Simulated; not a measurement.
# HfBiO4: from a guess to a relaxed structure, part 2 of 3

The task: take a trial cell of HfBiO4 to zero force and stress.

DFT PBE, scalar-relativistic, plane waves, PAW.

**3. Coarse relaxation**

File input.yaml:

```yaml
crystal:
  lattice:
    - [0.0, 3.43970322, 3.43970322]
    - [3.43970322, 0.0, 3.43970322]
    - [3.43970322, 3.43970322, 0.0]
  atoms:
    - { symbol: Hf, position: [0.5, 0.5, 0.5] }
    - { symbol: Bi, position: [0.25, 0.25, 0.25] }
    - { symbol: O, position: [0.87617178, 0.37148467, 0.87617178] }
    - { symbol: O, position: [0.87617178, 0.87617178, 0.37148467] }
    - { symbol: O, position: [0.87617178, 0.87617178, 0.87617178] }
    - { symbol: O, position: [0.37148467, 0.87617178, 0.87617178] }
basis:
  ecutwfc: 420
kpoints:
  mp_grid: { grid: [4, 4, 4] }
hamiltonian:
  xc: pbe
scf:
  occupations: { method: gaussian, width: 0.1 }
  lower_state_search: "off"
output:
  forces: true
  stress: true
  eigenvalues: true
relax:
  adjacent_minimum: "off"
  f_tol: 0.04
  max_steps: 70
  cell: { stress_tol: 0.4 }
```

Run with:

```console
$ dft run input.yaml --threads 1 --pin off --max-ram 2560MiB --backend cpu --events-out ev --progress --plain --runs-dir out
```

The log of the run:

```text
Warning: RAYON_NUM_THREADS=1 ignored (pool sized by the plan → 1); use --threads N
Engine: dft, x86_64-unknown-linux-gnu
[... 5 set-up lines as earlier in the session ...]
  parameter kappa = 0.804
  parameter beta = 0.06672455060314922
  exchange = pbe_x(kappa = kappa, mu = beta*pi^2/3)
  correlation = pbe_c(beta = beta)
Crystal: 6 atoms, lattice volume = 81.394 Å³
Basis set: ecut = 420 eV, 1639 PW (Γ), exchange–correlation on 72×72×72 points (8 copies of the dense FFT grid, shifted against one another)
Bands: 39, of which v1, the nominal top of the filled ones, is band 33 counted from 1 (32 counted from 0)
[... 1 set-up line as earlier in the session ...]
Space group: F-43m (ITA 216), of the structure as read, at distance tolerance 4.3e-5 Å
k-points: 8 of 64 (time reversal used)
Non-local potential: Hf, projectors of the file, l = 0: 3, l = 1: 2, l = 2: 2, l = 3: 3
Non-local potential: Bi, projectors of the file, l = 0: 2, l = 1: 2, l = 2: 2, l = 3: 2
Non-local potential: O, projectors of the file, l = 0: 2, l = 1: 2, l = 2: 1
PAW form: soft (Blöchl's): semilocal exchange-correlation on the pseudo side does not see the compensation charge
PAW one-centre angular grid: Hf, 590 points (default); XC on 64 Gauss nodes
PAW one-centre angular grid: Bi, 590 points (default); XC on 64 Gauss nodes
PAW one-centre angular grid: O, 110 points (default); XC on 64 Gauss nodes
Initial density: superposition of atomic densities (neutral atoms: chi_scale 0, normalization atom), corrected by the library's trained network
Initial wavefunctions: pseudopotential atomic-orbital guess
Functional: x = pbe(κ = 0.804, μ = 0.2195149727645171), c = pbe(β = 0.06672455060314922)
SCF iter   1: F=—  HF=-30374.706671 eV  |F-HF|=—  |Δ(HF+E_count)|=         —  Δρ=2.19e-2  dr2=6.11e-1  ethr=1.77e-3  ⟨swp⟩=5.9  Hψ=1079  notcnv=0
preconditioner: auto → Kerker (q_TF=auto, 2.628 Å⁻¹)  [metal: Δε(μ)=0.074 eV  Ē_g=14.709 eV  σ=0.100 eV  W_gap=0.39  n_scr=26 (ndim 8)  ℏωp=32.7 eV  f_vac=0.000  D(μ)=11.77/eV (n_scr^D=168)]
SCF iter   2: F=—  HF=-30374.671034 eV  |F-HF|=—  |Δ(HF+E_count)|=   3.56e-2  Δρ=6.52e-3  dr2=8.71e-2  ethr=9.39e-4  ⟨swp⟩=1.0  Hψ=376  notcnv=0
SCF iter   3: F=—  HF=-30374.664578 eV  |F-HF|=—  |Δ(HF+E_count)|=   6.46e-3  Δρ=3.17e-3  dr2=1.12e-2  ethr=1.34e-4  ⟨swp⟩=1.0  Hψ=308  notcnv=0  defer=1
SCF iter   4: F=—  HF=-30374.663469 eV  |F-HF|=—  |Δ(HF+E_count)|=   1.11e-3  Δρ=5.53e-4  dr2=1.95e-4  ethr=1.72e-5  ⟨swp⟩=2.2  Hψ=539  notcnv=0  defer=1
SCF iter   5: F=—  HF=-30374.663401 eV  |F-HF|=—  |Δ(HF+E_count)|=   6.73e-5  Δρ=2.47e-4  dr2=4.53e-5  ethr=3.01e-7  ⟨swp⟩=2.1  Hψ=578  notcnv=0  defer=1
SCF iter   6: F=—  HF=-30374.663381 eV  |F-HF|=—  |Δ(HF+E_count)|=   2.01e-5  Δρ=1.14e-4  dr2=1.07e-5  ethr=6.96e-8  ⟨swp⟩=2.8  Hψ=561  notcnv=0  defer=1
SCF iter   7: F=—  HF=-30374.663379 eV  |F-HF|=—  |Δ(HF+E_count)|=   2.67e-6  Δρ=3.21e-5  dr2=9.57e-7  ethr=1.64e-8  ⟨swp⟩=2.0  Hψ=545  notcnv=0  defer=1
SCF iter   8: F=-30374.663378 eV  HF=-30374.663378 eV  |F-HF|=3.12e-8  |Δ(HF+E_count)|=   5.90e-8  Δρ=6.32e-6  dr2=5.58e-8  ethr=1.54e-10  ⟨swp⟩=5.0  Hψ=1421  notcnv=0
SCF 1 converged in 8 iterations: F = -30374.663378 eV  dr2 = 5.58e-8
relax step   1: F+E_penalty+E_count = -30374.66337843 eV  Δ(F+E_penalty+E_count) = +0.000e0 eV  max|allowed force component| = 3.309e-1 eV/Å  Δτ_max = 0.0000 Å  P = -11.045 GPa  Ω = 81.394 Å³  (8 SCF iters, dr2 threshold 1.00e-7 eV, accepted)
Crystal: 6 atoms, lattice volume = 70.067 Å³
Basis set: ecut = 420 eV, 1363 PW (Γ), exchange–correlation on 72×72×72 points (8 copies of the dense FFT grid, shifted against one another)
Initial density: handed on by an earlier stage of this run
Initial wavefunctions: those handed on with the density
SCF iter   1: F=—  HF=-30375.287400 eV  |F-HF|=—  |Δ(HF+E_count)|=         —  Δρ=4.68e-2  dr2=2.90e0  ethr=3.10e-3  ⟨swp⟩=7.0  Hψ=1133  notcnv=0
preconditioner: auto → Kerker (q_TF=auto, 2.694 Å⁻¹)  [metal: Δε(μ)=0.067 eV  Ē_g=15.243 eV  σ=0.100 eV  W_gap=0.36  n_scr=14 (ndim 8)  ℏωp=35.2 eV  f_vac=0.000  D(μ)=7.50/eV (n_scr^D=112)]
SCF iter   2: F=—  HF=-30375.068572 eV  |F-HF|=—  |Δ(HF+E_count)|=   2.19e-1  Δρ=1.80e-2  dr2=5.51e-1  ethr=3.10e-3  ⟨swp⟩=1.0  Hψ=376  notcnv=0
SCF iter   3: F=—  HF=-30375.002573 eV  |F-HF|=—  |Δ(HF+E_count)|=   6.60e-2  Δρ=6.61e-3  dr2=5.42e-2  ethr=8.48e-4  ⟨swp⟩=2.0  Hψ=341  notcnv=0  defer=6
SCF iter   4: F=—  HF=-30374.995287 eV  |F-HF|=—  |Δ(HF+E_count)|=   7.29e-3  Δρ=2.30e-3  dr2=2.18e-3  ethr=8.33e-5  ⟨swp⟩=2.0  Hψ=589  notcnv=0  defer=6
SCF iter   5: F=—  HF=-30374.993052 eV  |F-HF|=—  |Δ(HF+E_count)|=   2.23e-3  Δρ=9.51e-4  dr2=3.09e-4  ethr=3.35e-6  ⟨swp⟩=2.9  Hψ=531  notcnv=0  defer=6
SCF iter   6: F=—  HF=-30374.993245 eV  |F-HF|=—  |Δ(HF+E_count)|=   1.93e-4  Δρ=1.66e-4  dr2=1.66e-5  ethr=4.76e-7  ⟨swp⟩=2.0  Hψ=569  notcnv=0  defer=6
SCF iter   7: F=—  HF=-30374.993248 eV  |F-HF|=—  |Δ(HF+E_count)|=   3.16e-6  Δρ=5.29e-5  dr2=2.22e-6  ethr=2.55e-8  ⟨swp⟩=2.0  Hψ=520  notcnv=0  defer=6
SCF iter   8: F=-30374.993248 eV  HF=-30374.993248 eV  |F-HF|=1.54e-7  |Δ(HF+E_count)|=   1.38e-7  Δρ=1.67e-5  dr2=2.96e-7  ethr=9.23e-10  ⟨swp⟩=9.2  Hψ=1448  notcnv=0
SCF 2 converged in 8 iterations: F = -30374.993248 eV  dr2 = 2.96e-7
relax step   2: F+E_penalty+E_count = -30374.99324802 eV  Δ(F+E_penalty+E_count) = -3.299e-1 eV  max|allowed force component| = 2.246e-2 eV/Å  Δτ_max = 0.0528 Å  P = +7.597 GPa  Ω = 70.067 Å³  energy of the carried Pulay correction = +5.011e-2 eV  (8 SCF iters, dr2 threshold 6.00e-7 eV, accepted)
Crystal: 6 atoms, lattice volume = 74.233 Å³
Basis set: ecut = 420 eV, 1459 PW (Γ), exchange–correlation on 72×72×72 points (8 copies of the dense FFT grid, shifted against one another)
iter 1 solved again at ethr=5.88e-4 eV; its pass at ethr=3.10e-3 eV (dr2=3.82e-1 eV) is discarded
SCF iter   1: F=—  HF=-30375.099122 eV  |F-HF|=—  |Δ(HF+E_count)|=         —  Δρ=1.53e-2  dr2=3.79e-1  ethr=5.88e-4  ⟨swp⟩=1.0  Hψ=1429  notcnv=0
preconditioner: auto → Kerker (q_TF=auto, 2.669 Å⁻¹)  [metal: Δε(μ)=0.042 eV  Ē_g=14.999 eV  σ=0.100 eV  W_gap=0.22  n_scr=26 (ndim 8)  ℏωp=34.2 eV  f_vac=0.000  D(μ)=7.14/eV (n_scr^D=88)]
SCF iter   2: F=—  HF=-30375.067036 eV  |F-HF|=—  |Δ(HF+E_count)|=   3.21e-2  Δρ=6.95e-3  dr2=9.58e-2  ethr=5.84e-4  ⟨swp⟩=1.0  Hψ=312  notcnv=0
SCF iter   3: F=—  HF=-30375.053963 eV  |F-HF|=—  |Δ(HF+E_count)|=   1.31e-2  Δρ=1.78e-3  dr2=3.81e-3  ethr=1.47e-4  ⟨swp⟩=1.8  Hψ=323  notcnv=0
SCF iter   4: F=—  HF=-30375.053451 eV  |F-HF|=—  |Δ(HF+E_count)|=   5.12e-4  Δρ=9.26e-4  dr2=3.01e-4  ethr=5.87e-6  ⟨swp⟩=2.1  Hψ=573  notcnv=0
SCF iter   5: F=—  HF=-30375.053215 eV  |F-HF|=—  |Δ(HF+E_count)|=   2.37e-4  Δρ=3.23e-4  dr2=4.66e-5  ethr=4.63e-7  ⟨swp⟩=2.0  Hψ=509  notcnv=0
SCF iter   6: F=—  HF=-30375.053238 eV  |F-HF|=—  |Δ(HF+E_count)|=   2.36e-5  Δρ=6.89e-5  dr2=2.27e-6  ethr=7.17e-8  ⟨swp⟩=2.0  Hψ=573  notcnv=0
SCF iter   7: F=-30375.053239 eV  HF=-30375.053239 eV  |F-HF|=1.90e-7  |Δ(HF+E_count)|=   6.64e-7  Δρ=2.03e-5  dr2=2.61e-7  ethr=9.23e-10  ⟨swp⟩=5.5  Hψ=1319  notcnv=0
SCF 3 converged in 7 iterations: F = -30375.053239 eV  dr2 = 2.61e-7
relax step   3: F+E_penalty+E_count = -30375.05323868 eV  Δ(F+E_penalty+E_count) = -5.999e-2 eV  max|allowed force component| = 6.147e-2 eV/Å  Δτ_max = 0.0055 Å  P = -1.002 GPa  Ω = 74.233 Å³  energy of the carried Pulay correction = +3.083e-2 eV  (7 SCF iters, dr2 threshold 6.00e-7 eV, accepted)
Crystal: 6 atoms, lattice volume = 73.797 Å³
iter 1 solved again at ethr=1.64e-5 eV; its pass at ethr=3.10e-3 eV (dr2=1.07e-2 eV) is discarded
SCF iter   1: F=—  HF=-30375.059471 eV  |F-HF|=—  |Δ(HF+E_count)|=         —  Δρ=3.06e-3  dr2=1.04e-2  ethr=1.64e-5  ⟨swp⟩=1.0  Hψ=1136  notcnv=0
preconditioner: auto → Kerker (q_TF=auto, 2.671 Å⁻¹)  [metal: Δε(μ)=0.018 eV  Ē_g=15.025 eV  σ=0.100 eV  W_gap=0.10  n_scr=26 (ndim 8)  ℏωp=34.3 eV  f_vac=0.000  D(μ)=7.79/eV (n_scr^D=112)]
SCF iter   2: F=—  HF=-30375.058509 eV  |F-HF|=—  |Δ(HF+E_count)|=   9.62e-4  Δρ=1.20e-3  dr2=2.21e-3  ethr=1.60e-5  ⟨swp⟩=1.0  Hψ=312  notcnv=0
SCF iter   3: F=—  HF=-30375.058161 eV  |F-HF|=—  |Δ(HF+E_count)|=   3.48e-4  Δρ=4.05e-4  dr2=1.86e-4  ethr=3.40e-6  ⟨swp⟩=1.0  Hψ=312  notcnv=0
SCF iter   4: F=—  HF=-30375.058153 eV  |F-HF|=—  |Δ(HF+E_count)|=   8.60e-6  Δρ=1.77e-4  dr2=2.59e-5  ethr=2.87e-7  ⟨swp⟩=2.0  Hψ=575  notcnv=0
SCF iter   5: F=—  HF=-30375.058127 eV  |F-HF|=—  |Δ(HF+E_count)|=   2.55e-5  Δρ=8.73e-5  dr2=5.70e-6  ethr=3.98e-8  ⟨swp⟩=2.1  Hψ=563  notcnv=0
SCF iter   6: F=-30375.058127 eV  HF=-30375.058127 eV  |F-HF|=1.07e-7  |Δ(HF+E_count)|=   3.21e-7  Δρ=1.33e-5  dr2=2.34e-7  ethr=9.23e-10  ⟨swp⟩=3.0  Hψ=1310  notcnv=0
SCF 4 converged in 6 iterations: F = -30375.058127 eV  dr2 = 2.34e-7
relax step   4: F+E_penalty+E_count = -30375.05812687 eV  Δ(F+E_penalty+E_count) = -4.888e-3 eV  max|allowed force component| = 2.599e-2 eV/Å  Δτ_max = 0.0115 Å  P = -0.095 GPa  Ω = 73.797 Å³  energy of the carried Pulay correction = +3.280e-2 eV  (6 SCF iters, dr2 threshold 6.00e-7 eV, accepted)
Basis set: ecut = 420 eV, 1459 PW (Γ), exchange–correlation on 64×64×64 points (8 copies of the dense FFT grid, shifted against one another)
Initial wavefunctions: pseudopotential atomic-orbital guess (no wavefunctions were taken with the density)
iter 1 solved again at ethr=8.48e-8 eV; its pass at ethr=3.10e-3 eV (dr2=5.51e-5 eV) is discarded
SCF iter   1: F=—  HF=-30375.039613 eV  |F-HF|=—  |Δ(HF+E_count)|=         —  Δρ=6.07e-4  dr2=4.66e-5  ethr=8.48e-8  ⟨swp⟩=3.9  Hψ=2007  notcnv=0
preconditioner: auto → Kerker (q_TF=auto, 2.671 Å⁻¹)  [metal: Δε(μ)=0.027 eV  Ē_g=15.023 eV  σ=0.100 eV  W_gap=0.15  n_scr=26 (ndim 8)  ℏωp=34.3 eV  f_vac=0.000  D(μ)=7.50/eV (n_scr^D=112)]
SCF iter   2: F=—  HF=-30375.039656 eV  |F-HF|=—  |Δ(HF+E_count)|=   4.33e-5  Δρ=3.01e-4  dr2=8.71e-6  ethr=7.16e-8  ⟨swp⟩=2.0  Hψ=459  notcnv=0
SCF iter   3: F=—  HF=-30375.039660 eV  |F-HF|=—  |Δ(HF+E_count)|=   3.54e-6  Δρ=6.49e-5  dr2=5.26e-7  ethr=1.34e-8  ⟨swp⟩=2.1  Hψ=546  notcnv=0
SCF iter   4: F=—  HF=-30375.039657 eV  |F-HF|=—  |Δ(HF+E_count)|=   3.21e-6  Δρ=2.30e-5  dr2=1.37e-7  ethr=8.09e-10  ⟨swp⟩=2.1  Hψ=576  notcnv=0
SCF iter   5: F=—  HF=-30375.039657 eV  |F-HF|=—  |Δ(HF+E_count)|=   8.52e-8  Δρ=6.60e-6  dr2=1.17e-8  ethr=2.10e-10  ⟨swp⟩=2.0  Hψ=521  notcnv=0
SCF iter   6: F=-30375.039657 eV  HF=-30375.039657 eV  |F-HF|=8.11e-10  |Δ(HF+E_count)|=   6.64e-9  Δρ=1.15e-6  dr2=1.59e-9  ethr=5.91e-12  ⟨swp⟩=5.0  Hψ=1182  notcnv=0
SCF 5 converged in 6 iterations: F = -30375.039657 eV  dr2 = 1.59e-9
relax step   5: F+E_penalty+E_count = -30375.03965690 eV  Δ(F+E_penalty+E_count) = +1.847e-2 eV  max|allowed force component| = 2.637e-2 eV/Å  Δτ_max = 0.0000 Å  P = -0.557 GPa  Ω = 73.797 Å³  stress off target by 5.57e-1 GPa  SCF on the basis re-selected at this cell (its energy is not comparable with the rows above)  (6 SCF iters)
basis re-selected at this cell: Δ(F+E_penalty+E_count) = +1.847e-2 eV, ΔP = -0.462 GPa vs the last step (what re-selecting the basis moved, of the pressure what is left beyond the Pulay correction that the steps carried, after the strain that the cell walked since its last selection, with what the two solves' SCF thresholds leave and, on support functions, any second-order correction that the steps lacked; it is no measure of the basis error at this ecutwfc). The dense FFT grid was sized anew with the basis: this SCF ran on 32×32×32 points, the steps before it on 36×36×36, so part of this shift can come from that change (see relax.cell in the input reference). This SCF's stress stands 5.57e-1 GPa from its target on what of the cell is left free (relax.cell.stress_tol is 4.00e-1 GPa) and its largest allowed force component is 2.64e-2 eV/Å (relax.f_tol is 4.00e-2 eV/Å): not within both, so this SCF does not close the relaxation
Crystal: 6 atoms, lattice volume = 73.491 Å³
iter 1 solved again at ethr=2.44e-6 eV; its pass at ethr=3.10e-3 eV (dr2=1.58e-3 eV) is discarded
SCF iter   1: F=—  HF=-30375.042213 eV  |F-HF|=—  |Δ(HF+E_count)|=         —  Δρ=9.73e-4  dr2=1.52e-3  ethr=2.44e-6  ⟨swp⟩=2.0  Hψ=1160  notcnv=0
preconditioner: auto → Kerker (q_TF=auto, 2.673 Å⁻¹)  [metal: Δε(μ)=0.073 eV  Ē_g=15.082 eV  σ=0.100 eV  W_gap=0.35  n_scr=26 (ndim 8)  ℏωp=34.4 eV  f_vac=0.000  D(μ)=7.60/eV (n_scr^D=112)]
SCF iter   2: F=—  HF=-30375.042060 eV  |F-HF|=—  |Δ(HF+E_count)|=   1.53e-4  Δρ=5.51e-4  dr2=4.97e-4  ethr=2.34e-6  ⟨swp⟩=1.1  Hψ=313  notcnv=0
SCF iter   3: F=—  HF=-30375.041987 eV  |F-HF|=—  |Δ(HF+E_count)|=   7.27e-5  Δρ=1.26e-4  dr2=2.65e-5  ethr=7.65e-7  ⟨swp⟩=2.5  Hψ=463  notcnv=0
SCF iter   4: F=—  HF=-30375.041976 eV  |F-HF|=—  |Δ(HF+E_count)|=   1.09e-5  Δρ=7.44e-5  dr2=4.77e-6  ethr=4.08e-8  ⟨swp⟩=2.0  Hψ=569  notcnv=0
SCF iter   5: F=—  HF=-30375.041976 eV  |F-HF|=—  |Δ(HF+E_count)|=   4.22e-7  Δρ=2.96e-5  dr2=8.88e-7  ethr=7.34e-9  ⟨swp⟩=2.0  Hψ=457  notcnv=0
SCF iter   6: F=-30375.041976 eV  HF=-30375.041976 eV  |F-HF|=3.86e-8  |Δ(HF+E_count)|=   1.42e-7  Δρ=6.72e-6  dr2=5.99e-8  ethr=9.23e-10  ⟨swp⟩=4.4  Hψ=1022  notcnv=0
SCF 6 converged in 6 iterations: F = -30375.041976 eV  dr2 = 5.99e-8
relax step   6: F+E_penalty+E_count = -30375.04197588 eV  Δ(F+E_penalty+E_count) = -2.319e-3 eV  max|allowed force component| = 1.437e-3 eV/Å  Δτ_max = 0.0039 Å  P = -0.040 GPa  Ω = 73.491 Å³  energy of the carried Pulay correction = +1.386e-3 eV  (6 SCF iters, dr2 threshold 6.00e-7 eV, accepted)
iter 1 solved again at ethr=8.68e-8 eV; its pass at ethr=3.10e-3 eV (dr2=5.64e-5 eV) is discarded
SCF iter   1: F=—  HF=-30375.038628 eV  |F-HF|=—  |Δ(HF+E_count)|=         —  Δρ=9.23e-5  dr2=1.17e-6  ethr=8.68e-8  ⟨swp⟩=3.9  Hψ=2008  notcnv=0
preconditioner: auto → Kerker (q_TF=auto, 2.673 Å⁻¹)  [metal: Δε(μ)=0.076 eV  Ē_g=15.082 eV  σ=0.100 eV  W_gap=0.36  n_scr=26 (ndim 8)  ℏωp=34.4 eV  f_vac=0.000  D(μ)=7.55/eV (n_scr^D=112)]
SCF iter   2: F=—  HF=-30375.038645 eV  |F-HF|=—  |Δ(HF+E_count)|=   1.75e-5  Δρ=4.54e-5  dr2=2.24e-7  ethr=1.80e-9  ⟨swp⟩=2.0  Hψ=499  notcnv=0
SCF iter   3: F=—  HF=-30375.038646 eV  |F-HF|=—  |Δ(HF+E_count)|=   3.64e-7  Δρ=7.09e-6  dr2=1.52e-8  ethr=3.45e-10  ⟨swp⟩=2.0  Hψ=513  notcnv=0
SCF iter   4: F=—  HF=-30375.038646 eV  |F-HF|=—  |Δ(HF+E_count)|=   8.99e-9  Δρ=2.15e-6  dr2=3.69e-9  ethr=2.33e-11  ⟨swp⟩=2.0  Hψ=573  notcnv=0
iter 5 did not close the SCF: its close was put off for the readings that it lacked (scf_convergence_deferred on its scf_iter line)
SCF iter   5: F=-30375.038646 eV  HF=-30375.038646 eV  |F-HF|=9.09e-10  |Δ(HF+E_count)|=   2.02e-9  Δρ=1.14e-6  dr2=1.67e-9  ethr=5.67e-12  ⟨swp⟩=2.2  Hψ=537  notcnv=0
SCF iter   6: F=-30375.038646 eV  HF=-30375.038646 eV  |F-HF|=8.00e-11  |Δ(HF+E_count)|=  2.98e-10  Δρ=3.27e-7  dr2=1.27e-10  ethr=2.57e-12  ⟨swp⟩=2.8  Hψ=976  notcnv=0
SCF 7 converged in 6 iterations: F = -30375.038646 eV  dr2 = 1.27e-10
relax step   7: F+E_penalty+E_count = -30375.03864579 eV  Δ(F+E_penalty+E_count) = +3.330e-3 eV  max|allowed force component| = 1.210e-3 eV/Å  Δτ_max = 0.0000 Å  P = -0.072 GPa  Ω = 73.491 Å³  stress off target by 7.15e-2 GPa  SCF on the basis re-selected at this cell (its energy is not comparable with the rows above)  (6 SCF iters)
basis re-selected at this cell: Δ(F+E_penalty+E_count) = +3.330e-3 eV, ΔP = -0.032 GPa vs the last step (what re-selecting the basis moved, of the pressure what is left beyond the Pulay correction that the steps carried, after the strain that the cell walked since its last selection, with what the two solves' SCF thresholds leave and, on support functions, any second-order correction that the steps lacked; it is no measure of the basis error at this ecutwfc). This SCF's stress stands 7.15e-2 GPa from its target on what of the cell is left free (relax.cell.stress_tol is 4.00e-1 GPa) and its largest allowed force component is 1.21e-3 eV/Å (relax.f_tol is 4.00e-2 eV/Å): within both
SCF converged after 6 iterations
Free energy (F): -30375.038646 eV
Harris-Foulkes:  -30375.038646 eV  (|F-HF|=8.00e-11)
Internal energy: -30375.000915 eV  (E = F + TS)
E sigma→0 (E₀):  -30375.019780 eV
Entropy (-TS):   -0.037731 eV (-6.288 meV/atom)
Fermi energy:    14.111854 eV
--- Per-component energies (eV) ---
  E_band       = -55.683530
  E_kinetic    = 1402.964438
  E_local      = -7652.370639  (includes V_loc(G=0)·N_el)
  E_nonlocal   = -489.845979
  E_hartree    = 3227.212716
  E_xc         = -740.277543
  E_vxc        = -779.003165  (∫ρ·V_xc dr)
  E_paw        = -18213.969888  (= ΣΔE_a)
  E_vpaw       = 1008.137966  (= ΣTr[D̂ρ^β])
  E_aug_tail   = 0.008456  (compensation charges beyond the density's cutoff)
  E_ewald      = -7908.722477
  E_smearing   = -0.037731  (= −TS)
  E_closure    = 0.000000  (closes the sum)
  Σ components = -30375.038646   (vs F -30375.038646, Δ=0.00e0)
--- Forces (eV/Å), atoms counted from 1 ---
  atom   1  Hf    -0.00000000     0.00000000     0.00000000
  atom   2  Bi     0.00000000    -0.00000000    -0.00000000
  atom   3  O     -0.00121023     0.00121023    -0.00121023
  atom   4  O     -0.00121023    -0.00121023     0.00121023
  atom   5  O      0.00121023     0.00121023     0.00121023
  atom   6  O      0.00121023    -0.00121023    -0.00121023
  max |Σ_I F_I| component: 1.77e-16 eV/Å
--- Stress (GPa, compression-positive) ---
       -0.071525       0.000000       0.000000
        0.000000      -0.071525      -0.000000
        0.000000      -0.000000      -0.071525
  P = ⅓ Tr σ = -0.0715 GPa (-0.715 kbar)
--- Band table (eV; the first three rows and the last of 8) ---
  k-point 0: bands = ["-49.4389", "-18.0200", "-18.0200", "-18.0200", "-9.1622", "-9.1622", "-9.1622", "-9.1240", "-9.1240", "-5.5003", "-2.4765", "-2.4765", "-2.4765", "0.5638", "0.5897", "0.5897", "0.5897", "0.5908", "0.5908", "0.5908", "3.6819", "8.2152", "8.2693", "8.2693", "8.2693", "9.5437", "9.5437", "13.4811", "13.4811", "13.4811", "13.6043", "13.6043", "13.6043", "14.8266", "14.8266", "14.8266", "17.4450", "17.4450", "18.9931"]
  k-point 1: bands = ["-49.4388", "-18.0269", "-18.0202", "-18.0202", "-9.1744", "-9.1632", "-9.1632", "-9.1251", "-9.1251", "-5.1687", "-2.8946", "-2.4881", "-2.4881", "0.5692", "0.5854", "0.5854", "0.5891", "0.5909", "0.5928", "0.5928", "3.2741", "8.4263", "8.4263", "8.5285", "9.6697", "9.8535", "9.8535", "12.5473", "12.5473", "12.7150", "13.5005", "13.8089", "14.1132", "14.1132", "14.7136", "14.7136", "17.1735", "17.1735", "18.0433"]
  k-point 2: bands = ["-49.4387", "-18.0336", "-18.0205", "-18.0205", "-9.1884", "-9.1621", "-9.1621", "-9.1283", "-9.1283", "-4.6473", "-3.4964", "-2.5005", "-2.5005", "0.5708", "0.5841", "0.5841", "0.5911", "0.5913", "0.5913", "0.5917", "3.0382", "8.6769", "8.6797", "8.6797", "10.3079", "10.3079", "10.7533", "11.5300", "11.5300", "12.2540", "13.5192", "14.1775", "14.4346", "14.4346", "14.8030", "14.8030", "16.6060", "16.7464", "16.7464"]
  k-point 7: bands = ["-49.4386", "-18.0289", "-18.0276", "-18.0227", "-9.1824", "-9.1767", "-9.1663", "-9.1361", "-9.1234", "-4.1420", "-3.8115", "-2.6175", "-2.5992", "0.5761", "0.5845", "0.5846", "0.5883", "0.5916", "0.5931", "0.5963", "2.7677", "8.0337", "9.0369", "9.7213", "10.8002", "10.8083", "11.0011", "11.2589", "11.6217", "12.3006", "12.6753", "13.4607", "13.9198", "14.0367", "15.0260", "16.0647", "16.2820", "16.9745", "17.2714"]
--- Relaxed structure (5 steps of the walk, 5 accepted, 2 SCFs on fresh bases) ---
  F+E_penalty+E_count = -30375.03864579 eV   max|allowed force component| = 1.210e-3 eV/Å   (the final SCF, on the basis selected at the relaxed cell)
  cell:  # Å, volume = 73.4912 Å³
    - [-2.1400538929470316e-33, 3.324566813862387, 3.324566813862387]
    - [3.324566813862387, -7.464719013203442e-33, 3.324566813862387]
    - [3.324566813862387, 3.324566813862387, -6.904228045938449e-33]
  atoms:
    - { symbol: Hf, position: [0.5, 0.5, 0.5] }
    - { symbol: Bi, position: [0.24999999999999992, 0.24999999999999992, 0.24999999999999992] }
    - { symbol: O, position: [0.8715571466740727, 0.3853285599777815, 0.8715571466740727] }
    - { symbol: O, position: [0.8715571466740727, 0.8715571466740727, 0.3853285599777815] }
    - { symbol: O, position: [0.8715571466740727, 0.8715571466740727, 0.8715571466740727] }
    - { symbol: O, position: [0.3853285599777815, 0.8715571466740727, 0.8715571466740727] }
```

Wall time 42 s (1 thread of Intel Xeon at 2.50GHz (Skylake/Cascade Lake), shared host); peak memory 0.38 GiB.

The steps of the relaxation:

```
step  E - E(step 1) (eV/cell)  largest force component (eV/Å)  pressure (GPa)  volume (Å³)
   1                   0.0000                          0.3309          -11.04        81.39
   2                  -0.3299                          0.0225            7.60        70.07
   3                  -0.3899                          0.0615           -1.00        74.23
   4                  -0.3947                          0.0260           -0.10        73.80
   5                  -0.3763                          0.0264           -0.56        73.80
   6                  -0.3786                          0.0014           -0.04        73.49
   7                  -0.3753                          0.0012           -0.07        73.49
```

Step 1 is the start. Steps 5, 7 each repeat the geometry before them on a plane-wave basis chosen anew, so the energy can jump there without any move.

Lengths and angles in the start's conventional setting:

|  | before | after | change |
| --- | --- | --- | --- |
| a (Å) | 6.879 | 6.649 | -3.3 % |
| b (Å) | 6.879 | 6.649 | -3.3 % |
| c (Å) | 6.879 | 6.649 | -3.3 % |
| volume (Å³/atom) | 13.57 | 12.25 | -9.7 % |
| shortest distance (Å) | 2.409 | 2.286 | -5.1 % |
| space group (0.01 Å) | F-43m | F-43m | same |

Forces and stress were held to the start's 24 operations: a distortion of lower symmetry was not tested.

(Continued in part 3 of 3.)
